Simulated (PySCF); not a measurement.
# CRh radical: EPR parameters, part 2 of 2

PySCF 2.14.0. Atoms count from 0.

### 5 EPR parameters: B3LYP/pcH-1 Rh:dyall-v2z (B3LYP), spin–orbit

What the job is given:

```
{"job": {"kind": "hepr", "xc": "B3LYP", "basis": {"default": "pcH-1", "Rh": "dyall-v2z"}, "rel": "so"}, "charge": 0, "multiplicity": 2}
C      0.809048    -0.027422     0.001028
Rh    -0.791558    -0.001398    -0.013148
```

Method: B3LYP/pcH-1 Rh:dyall-v2z EPR parameters from three collinear SCF solutions, X2C with spin-orbit coupling, screened-nuclear two-electron part, Gaussian nuclei, gas phase.

What it wrote:

```text
spin-free SCF
start: lowest of 5 solutions in x2c-SVPall, at 0.0000 0.0000 0.0000 0.0000 0.0000 Eh above it
final grid: 25432 points
cycle   1  E = -4821.7904631499  dE = -4.339e-01  |g| = 3.081e-01  |ddm| = 5.041e-01
cycle   2  E = -4821.7879598098  dE =  2.503e-03  |g| = 1.399e-01  |ddm| = 6.790e-02
cycle   3  E = -4821.7615724285  dE =  2.639e-02  |g| = 3.144e-01  |ddm| = 1.814e-01
cycle   4  E = -4821.7874802435  dE = -2.591e-02  |g| = 9.754e-02  |ddm| = 1.768e-01
cycle   5  E = -4821.7911073096  dE = -3.627e-03  |g| = 8.884e-03  |ddm| = 4.836e-02
cycle   6  E = -4821.7911296982  dE = -2.239e-05  |g| = 1.062e-03  |ddm| = 7.093e-03
cycle   7  E = -4821.7911301677  dE = -4.694e-07  |g| = 4.347e-04  |ddm| = 9.118e-04
cycle   8  E = -4821.7911302761  dE = -1.084e-07  |g| = 1.117e-04  |ddm| = 4.644e-04
cycle   9  E = -4821.7911303174  dE = -4.127e-08  |g| = 4.071e-05  |ddm| = 4.562e-04
cycle  10  E = -4821.7911303242  dE = -6.836e-09  |g| = 1.639e-05  |ddm| = 1.689e-04
converged SCF energy = -4821.7911303242
two-component SCF, magnetisation along principal axis 1
cycle   1  E = -4821.4565169696  dE = -4.821e+03  |FDS-SDF| = 6.321e+01
cycle   2  E = -4822.2056534469  dE = -7.491e-01  |FDS-SDF| = 1.831e-01
cycle   3  E = -4822.2059472406  dE = -2.938e-04  |FDS-SDF| = 7.971e-03
cycle   4  E = -4822.2059786222  dE = -3.138e-05  |FDS-SDF| = 9.160e-03
cycle   5  E = -4822.2059834589  dE = -4.837e-06  |FDS-SDF| = 8.096e-03
cycle   6  E = -4822.2059987457  dE = -1.529e-05  |FDS-SDF| = 2.522e-03
cycle   7  E = -4822.2060056240  dE = -6.878e-06  |FDS-SDF| = 1.086e-03
cycle   8  E = -4822.2060068771  dE = -1.253e-06  |FDS-SDF| = 3.206e-04
cycle   9  E = -4822.2060071031  dE = -2.260e-07  |FDS-SDF| = 1.394e-04
cycle  10  E = -4822.2060071860  dE = -8.289e-08  |FDS-SDF| = 7.948e-05
cycle  11  E = -4822.2060072072  dE = -2.122e-08  |FDS-SDF| = 2.576e-05
converged, E = -4822.2060072072
two-component SCF, magnetisation along principal axis 2
cycle   1  E = -4821.4565169696  dE = -4.821e+03  |FDS-SDF| = 6.321e+01
cycle   2  E = -4822.2056536456  dE = -7.491e-01  |FDS-SDF| = 1.831e-01
cycle   3  E = -4822.2059474410  dE = -2.938e-04  |FDS-SDF| = 7.969e-03
cycle   4  E = -4822.2059788011  dE = -3.136e-05  |FDS-SDF| = 9.157e-03
cycle   5  E = -4822.2059836358  dE = -4.835e-06  |FDS-SDF| = 8.094e-03
cycle   6  E = -4822.2059989207  dE = -1.528e-05  |FDS-SDF| = 2.519e-03
cycle   7  E = -4822.2060058155  dE = -6.895e-06  |FDS-SDF| = 1.086e-03
cycle   8  E = -4822.2060070932  dE = -1.278e-06  |FDS-SDF| = 3.238e-04
cycle   9  E = -4822.2060073411  dE = -2.478e-07  |FDS-SDF| = 1.459e-04
cycle  10  E = -4822.2060074402  dE = -9.915e-08  |FDS-SDF| = 8.437e-05
cycle  11  E = -4822.2060074661  dE = -2.589e-08  |FDS-SDF| = 2.733e-05
converged, E = -4822.2060074661
two-component SCF, magnetisation along principal axis 3
cycle   1  E = -4821.4565169696  dE = -4.821e+03  |FDS-SDF| = 6.321e+01
cycle   2  E = -4822.2056536456  dE = -7.491e-01  |FDS-SDF| = 1.831e-01
cycle   3  E = -4822.2059474409  dE = -2.938e-04  |FDS-SDF| = 7.969e-03
cycle   4  E = -4822.2059788011  dE = -3.136e-05  |FDS-SDF| = 9.157e-03
cycle   5  E = -4822.2059836358  dE = -4.835e-06  |FDS-SDF| = 8.094e-03
cycle   6  E = -4822.2059989207  dE = -1.528e-05  |FDS-SDF| = 2.519e-03
cycle   7  E = -4822.2060058155  dE = -6.895e-06  |FDS-SDF| = 1.086e-03
cycle   8  E = -4822.2060070932  dE = -1.278e-06  |FDS-SDF| = 3.238e-04
cycle   9  E = -4822.2060073411  dE = -2.478e-07  |FDS-SDF| = 1.459e-04
cycle  10  E = -4822.2060074402  dE = -9.913e-08  |FDS-SDF| = 8.437e-05
cycle  11  E = -4822.2060074661  dE = -2.590e-08  |FDS-SDF| = 2.733e-05
converged, E = -4822.2060074661

g tensor 2.00197 2.07169 2.07169   isotropic 2.04845

Hyperfine (MHz)
atom isotope      a_iso        A1        A2        A3
  0    13C       65.58      51.99      51.99      92.76
  1  103Rh    -1111.52   -1124.84   -1104.87   -1104.87

Field gradients (au) and densities at the nuclei (bohr^-3)
atom        Vxx        Vyy        Vzz        centre      nuclear mean
  0 C      0.2571     0.2571    -0.5142        127.692        127.689
  1 Rh    -2.4075    -2.4075     4.8149     119301.686     116955.537
without picture change
  1 Rh                           4.8688                    240042.960
```

Wall time 44 s (1 thread of Intel Xeon Platinum 8259CL at 2.50GHz, shared host); peak memory 0.63 GiB.

From this job:

| quantity | value |
| --- | --- |
| g(iso) | 2.0484 |

### 6 EPR parameters: BHandHLYP/pcH-1 Rh:dyall-v2z (BHandHLYP), spin–orbit

What the job is given:

```
{"job": {"kind": "hepr", "xc": "BHandHLYP", "basis": {"default": "pcH-1", "Rh": "dyall-v2z"}, "rel": "so"}, "charge": 0, "multiplicity": 2}
C      0.809048    -0.027422     0.001028
Rh    -0.791558    -0.001398    -0.013148
```

Method: BHandHLYP/pcH-1 Rh:dyall-v2z EPR parameters from three collinear SCF solutions, X2C with spin-orbit coupling, screened-nuclear two-electron part, Gaussian nuclei, gas phase.

What it wrote:

```text
spin-free SCF
start: lowest of 4 solutions in x2c-SVPall, at 0.0000 0.0000 0.0000 0.0343 Eh above it
final grid: 25432 points
cycle   1  E = -4821.6350626023  dE = -4.264e-01  |g| = 2.243e-01  |ddm| = 4.926e-01
cycle   2  E = -4821.6348243478  dE =  2.383e-04  |g| = 7.407e-02  |ddm| = 5.019e-02
cycle   3  E = -4821.6326281038  dE =  2.196e-03  |g| = 1.051e-01  |ddm| = 6.926e-02
cycle   4  E = -4821.6348974942  dE = -2.269e-03  |g| = 4.045e-02  |ddm| = 6.292e-02
cycle   5  E = -4821.6354859288  dE = -5.884e-04  |g| = 3.314e-03  |ddm| = 2.040e-02
cycle   6  E = -4821.6354901615  dE = -4.233e-06  |g| = 6.978e-04  |ddm| = 2.293e-03
cycle   7  E = -4821.6354922418  dE = -2.080e-06  |g| = 4.503e-04  |ddm| = 3.574e-03
cycle   8  E = -4821.6354929715  dE = -7.296e-07  |g| = 1.854e-04  |ddm| = 2.789e-03
cycle   9  E = -4821.6354931052  dE = -1.338e-07  |g| = 1.165e-04  |ddm| = 6.599e-04
cycle  10  E = -4821.6354932039  dE = -9.872e-08  |g| = 7.193e-05  |ddm| = 5.288e-04
cycle  11  E = -4821.6354932528  dE = -4.883e-08  |g| = 5.212e-05  |ddm| = 3.816e-04
cycle  12  E = -4821.6354932877  dE = -3.491e-08  |g| = 3.258e-05  |ddm| = 4.041e-04
cycle  13  E = -4821.6354933000  dE = -1.234e-08  |g| = 1.364e-05  |ddm| = 2.987e-04
cycle  14  E = -4821.6354933013  dE = -1.304e-09  |g| = 4.914e-06  |ddm| = 1.037e-04
converged SCF energy = -4821.6354933013
two-component SCF, magnetisation along principal axis 1
cycle   1  E = -4821.3013257938  dE = -4.821e+03  |FDS-SDF| = 6.315e+01
cycle   2  E = -4822.0479819123  dE = -7.467e-01  |FDS-SDF| = 4.434e-01
cycle   3  E = -4822.0490646931  dE = -1.083e-03  |FDS-SDF| = 1.931e-02
cycle   4  E = -4822.0491682093  dE = -1.035e-04  |FDS-SDF| = 7.674e-03
cycle   5  E = -4822.0492146905  dE = -4.648e-05  |FDS-SDF| = 8.258e-03
cycle   6  E = -4822.0492490060  dE = -3.432e-05  |FDS-SDF| = 4.586e-03
cycle   7  E = -4822.0492923099  dE = -4.330e-05  |FDS-SDF| = 2.858e-03
cycle   8  E = -4822.0493091851  dE = -1.688e-05  |FDS-SDF| = 9.734e-04
cycle   9  E = -4822.0493112935  dE = -2.108e-06  |FDS-SDF| = 7.338e-04
cycle  10  E = -4822.0493130589  dE = -1.765e-06  |FDS-SDF| = 5.257e-04
cycle  11  E = -4822.0493148532  dE = -1.794e-06  |FDS-SDF| = 2.928e-04
cycle  12  E = -4822.0493154394  dE = -5.862e-07  |FDS-SDF| = 1.917e-04
cycle  13  E = -4822.0493157106  dE = -2.712e-07  |FDS-SDF| = 1.028e-04
cycle  14  E = -4822.0493157922  dE = -8.159e-08  |FDS-SDF| = 4.174e-05
cycle  15  E = -4822.0493157985  dE = -6.277e-09  |FDS-SDF| = 2.506e-05
converged, E = -4822.0493157985
two-component SCF, magnetisation along principal axis 2
cycle   1  E = -4821.3013257938  dE = -4.821e+03  |FDS-SDF| = 6.315e+01
cycle   2  E = -4822.0479820634  dE = -7.467e-01  |FDS-SDF| = 4.434e-01
cycle   3  E = -4822.0490648537  dE = -1.083e-03  |FDS-SDF| = 1.931e-02
cycle   4  E = -4822.0491681706  dE = -1.033e-04  |FDS-SDF| = 7.662e-03
cycle   5  E = -4822.0492143555  dE = -4.618e-05  |FDS-SDF| = 8.246e-03
cycle   6  E = -4822.0492483755  dE = -3.402e-05  |FDS-SDF| = 4.561e-03
cycle   7  E = -4822.0492907991  dE = -4.242e-05  |FDS-SDF| = 2.818e-03
cycle   8  E = -4822.0493067313  dE = -1.593e-05  |FDS-SDF| = 8.927e-04
cycle   9  E = -4822.0493084606  dE = -1.729e-06  |FDS-SDF| = 6.557e-04
cycle  10  E = -4822.0493098025  dE = -1.342e-06  |FDS-SDF| = 4.754e-04
cycle  11  E = -4822.0493112517  dE = -1.449e-06  |FDS-SDF| = 2.688e-04
cycle  12  E = -4822.0493117681  dE = -5.164e-07  |FDS-SDF| = 1.663e-04
cycle  13  E = -4822.0493119592  dE = -1.911e-07  |FDS-SDF| = 8.972e-05
cycle  14  E = -4822.0493120150  dE = -5.584e-08  |FDS-SDF| = 3.982e-05
cycle  15  E = -4822.0493120206  dE = -5.586e-09  |FDS-SDF| = 2.553e-05
converged, E = -4822.0493120206
two-component SCF, magnetisation along principal axis 3
cycle   1  E = -4821.3013257938  dE = -4.821e+03  |FDS-SDF| = 6.315e+01
cycle   2  E = -4822.0479820633  dE = -7.467e-01  |FDS-SDF| = 4.434e-01
cycle   3  E = -4822.0490648537  dE = -1.083e-03  |FDS-SDF| = 1.931e-02
cycle   4  E = -4822.0491681706  dE = -1.033e-04  |FDS-SDF| = 7.662e-03
cycle   5  E = -4822.0492143555  dE = -4.618e-05  |FDS-SDF| = 8.246e-03
cycle   6  E = -4822.0492483755  dE = -3.402e-05  |FDS-SDF| = 4.561e-03
cycle   7  E = -4822.0492907991  dE = -4.242e-05  |FDS-SDF| = 2.818e-03
cycle   8  E = -4822.0493067313  dE = -1.593e-05  |FDS-SDF| = 8.927e-04
cycle   9  E = -4822.0493084606  dE = -1.729e-06  |FDS-SDF| = 6.557e-04
cycle  10  E = -4822.0493098025  dE = -1.342e-06  |FDS-SDF| = 4.754e-04
cycle  11  E = -4822.0493112517  dE = -1.449e-06  |FDS-SDF| = 2.688e-04
cycle  12  E = -4822.0493117681  dE = -5.164e-07  |FDS-SDF| = 1.663e-04
cycle  13  E = -4822.0493119592  dE = -1.911e-07  |FDS-SDF| = 8.972e-05
cycle  14  E = -4822.0493120150  dE = -5.583e-08  |FDS-SDF| = 3.982e-05
cycle  15  E = -4822.0493120206  dE = -5.566e-09  |FDS-SDF| = 2.553e-05
converged, E = -4822.0493120206

g tensor 2.00087 2.10398 2.10398   isotropic 2.06961

Hyperfine (MHz)
atom isotope      a_iso        A1        A2        A3
  0    13C       56.10      42.15      42.15      84.00
  1  103Rh    -1120.33   -1139.18   -1110.91   -1110.91

Field gradients (au) and densities at the nuclei (bohr^-3)
atom        Vxx        Vyy        Vzz        centre      nuclear mean
  0 C      0.2889     0.2890    -0.5779        127.553        127.551
  1 Rh    -2.5247    -2.5247     5.0495     119193.679     116854.371
without picture change
  1 Rh                           5.1097                    239816.419
```

It took 54 s on 1 thread of Intel Xeon Platinum 8259CL at 2.50GHz, shared host; peak memory 0.63 GiB.

In short:

| quantity | value |
| --- | --- |
| g(iso) | 2.0696 |

### 7 Outcome

The summary covers parts 1 to 2.

| quantity | value |
| --- | --- |
| point group | Cinfv |
| rotational constants (main isotopes) | 18.35, 18.35 GHz |
| g(iso) (step 3, BP86/pcH-1 Rh:dyall-v2z (BP86), spin–orbit) | 2.0390 |
| a(iso) (step 3, BP86/pcH-1 Rh:dyall-v2z (BP86), spin–orbit) | 103Rh Rh1 -1111.4, 13C C0 68.6 MHz |
| g(iso) (step 4, PBE/pcH-1 Rh:dyall-v2z (PBE), spin–orbit) | 2.0397 |
| a(iso) (step 4, PBE/pcH-1 Rh:dyall-v2z (PBE), spin–orbit) | 103Rh Rh1 -1094.3, 13C C0 67.6 MHz |
| g(iso) (step 5, B3LYP/pcH-1 Rh:dyall-v2z (B3LYP), spin–orbit) | 2.0484 |
| a(iso) (step 5, B3LYP/pcH-1 Rh:dyall-v2z (B3LYP), spin–orbit) | 103Rh Rh1 -1111.5, 13C C0 65.6 MHz |
| g(iso) (step 6, BHandHLYP/pcH-1 Rh:dyall-v2z (BHandHLYP), spin–orbit) | 2.0696 |
| a(iso) (step 6, BHandHLYP/pcH-1 Rh:dyall-v2z (BHandHLYP), spin–orbit) | 103Rh Rh1 -1120.3, 13C C0 56.1 MHz |

In words: Over 2 steps the energy fell by 0.730 eV; of the close pairs, C0–Rh1 changed most, 1.802 to 1.601 Å.

Measured a(iso) of 103Rh: -1097 MHz (Ne matrix; Aldegunde, Hutson, Hyperfine structure of 2Sigma molecules containing alkaline-earth atoms, arXiv:1711.09467); step 3, BP86/pcH-1 Rh:dyall-v2z (BP86), spin–orbit gives -1111 MHz.

Measured a(iso) of 13C: 66 MHz (Ne matrix; Aldegunde, Hutson, Hyperfine structure of 2Sigma molecules containing alkaline-earth atoms, arXiv:1711.09467); step 3, BP86/pcH-1 Rh:dyall-v2z (BP86), spin–orbit gives 69 MHz.

Measured a(iso) of 103Rh: -1097 MHz (Ne matrix; Aldegunde, Hutson, Hyperfine structure of 2Sigma molecules containing alkaline-earth atoms, arXiv:1711.09467); step 4, PBE/pcH-1 Rh:dyall-v2z (PBE), spin–orbit gives -1094 MHz.

Measured a(iso) of 13C: 66 MHz (Ne matrix; Aldegunde, Hutson, Hyperfine structure of 2Sigma molecules containing alkaline-earth atoms, arXiv:1711.09467); step 4, PBE/pcH-1 Rh:dyall-v2z (PBE), spin–orbit gives 68 MHz.

Measured a(iso) of 103Rh: -1097 MHz (Ne matrix; Aldegunde, Hutson, Hyperfine structure of 2Sigma molecules containing alkaline-earth atoms, arXiv:1711.09467); step 5, B3LYP/pcH-1 Rh:dyall-v2z (B3LYP), spin–orbit gives -1112 MHz.

Measured a(iso) of 13C: 66 MHz (Ne matrix; Aldegunde, Hutson, Hyperfine structure of 2Sigma molecules containing alkaline-earth atoms, arXiv:1711.09467); step 5, B3LYP/pcH-1 Rh:dyall-v2z (B3LYP), spin–orbit gives 66 MHz.

Measured a(iso) of 103Rh: -1097 MHz (Ne matrix; Aldegunde, Hutson, Hyperfine structure of 2Sigma molecules containing alkaline-earth atoms, arXiv:1711.09467); step 6, BHandHLYP/pcH-1 Rh:dyall-v2z (BHandHLYP), spin–orbit gives -1120 MHz.

Measured a(iso) of 13C: 66 MHz (Ne matrix; Aldegunde, Hutson, Hyperfine structure of 2Sigma molecules containing alkaline-earth atoms, arXiv:1711.09467); step 6, BHandHLYP/pcH-1 Rh:dyall-v2z (BHandHLYP), spin–orbit gives 56 MHz.
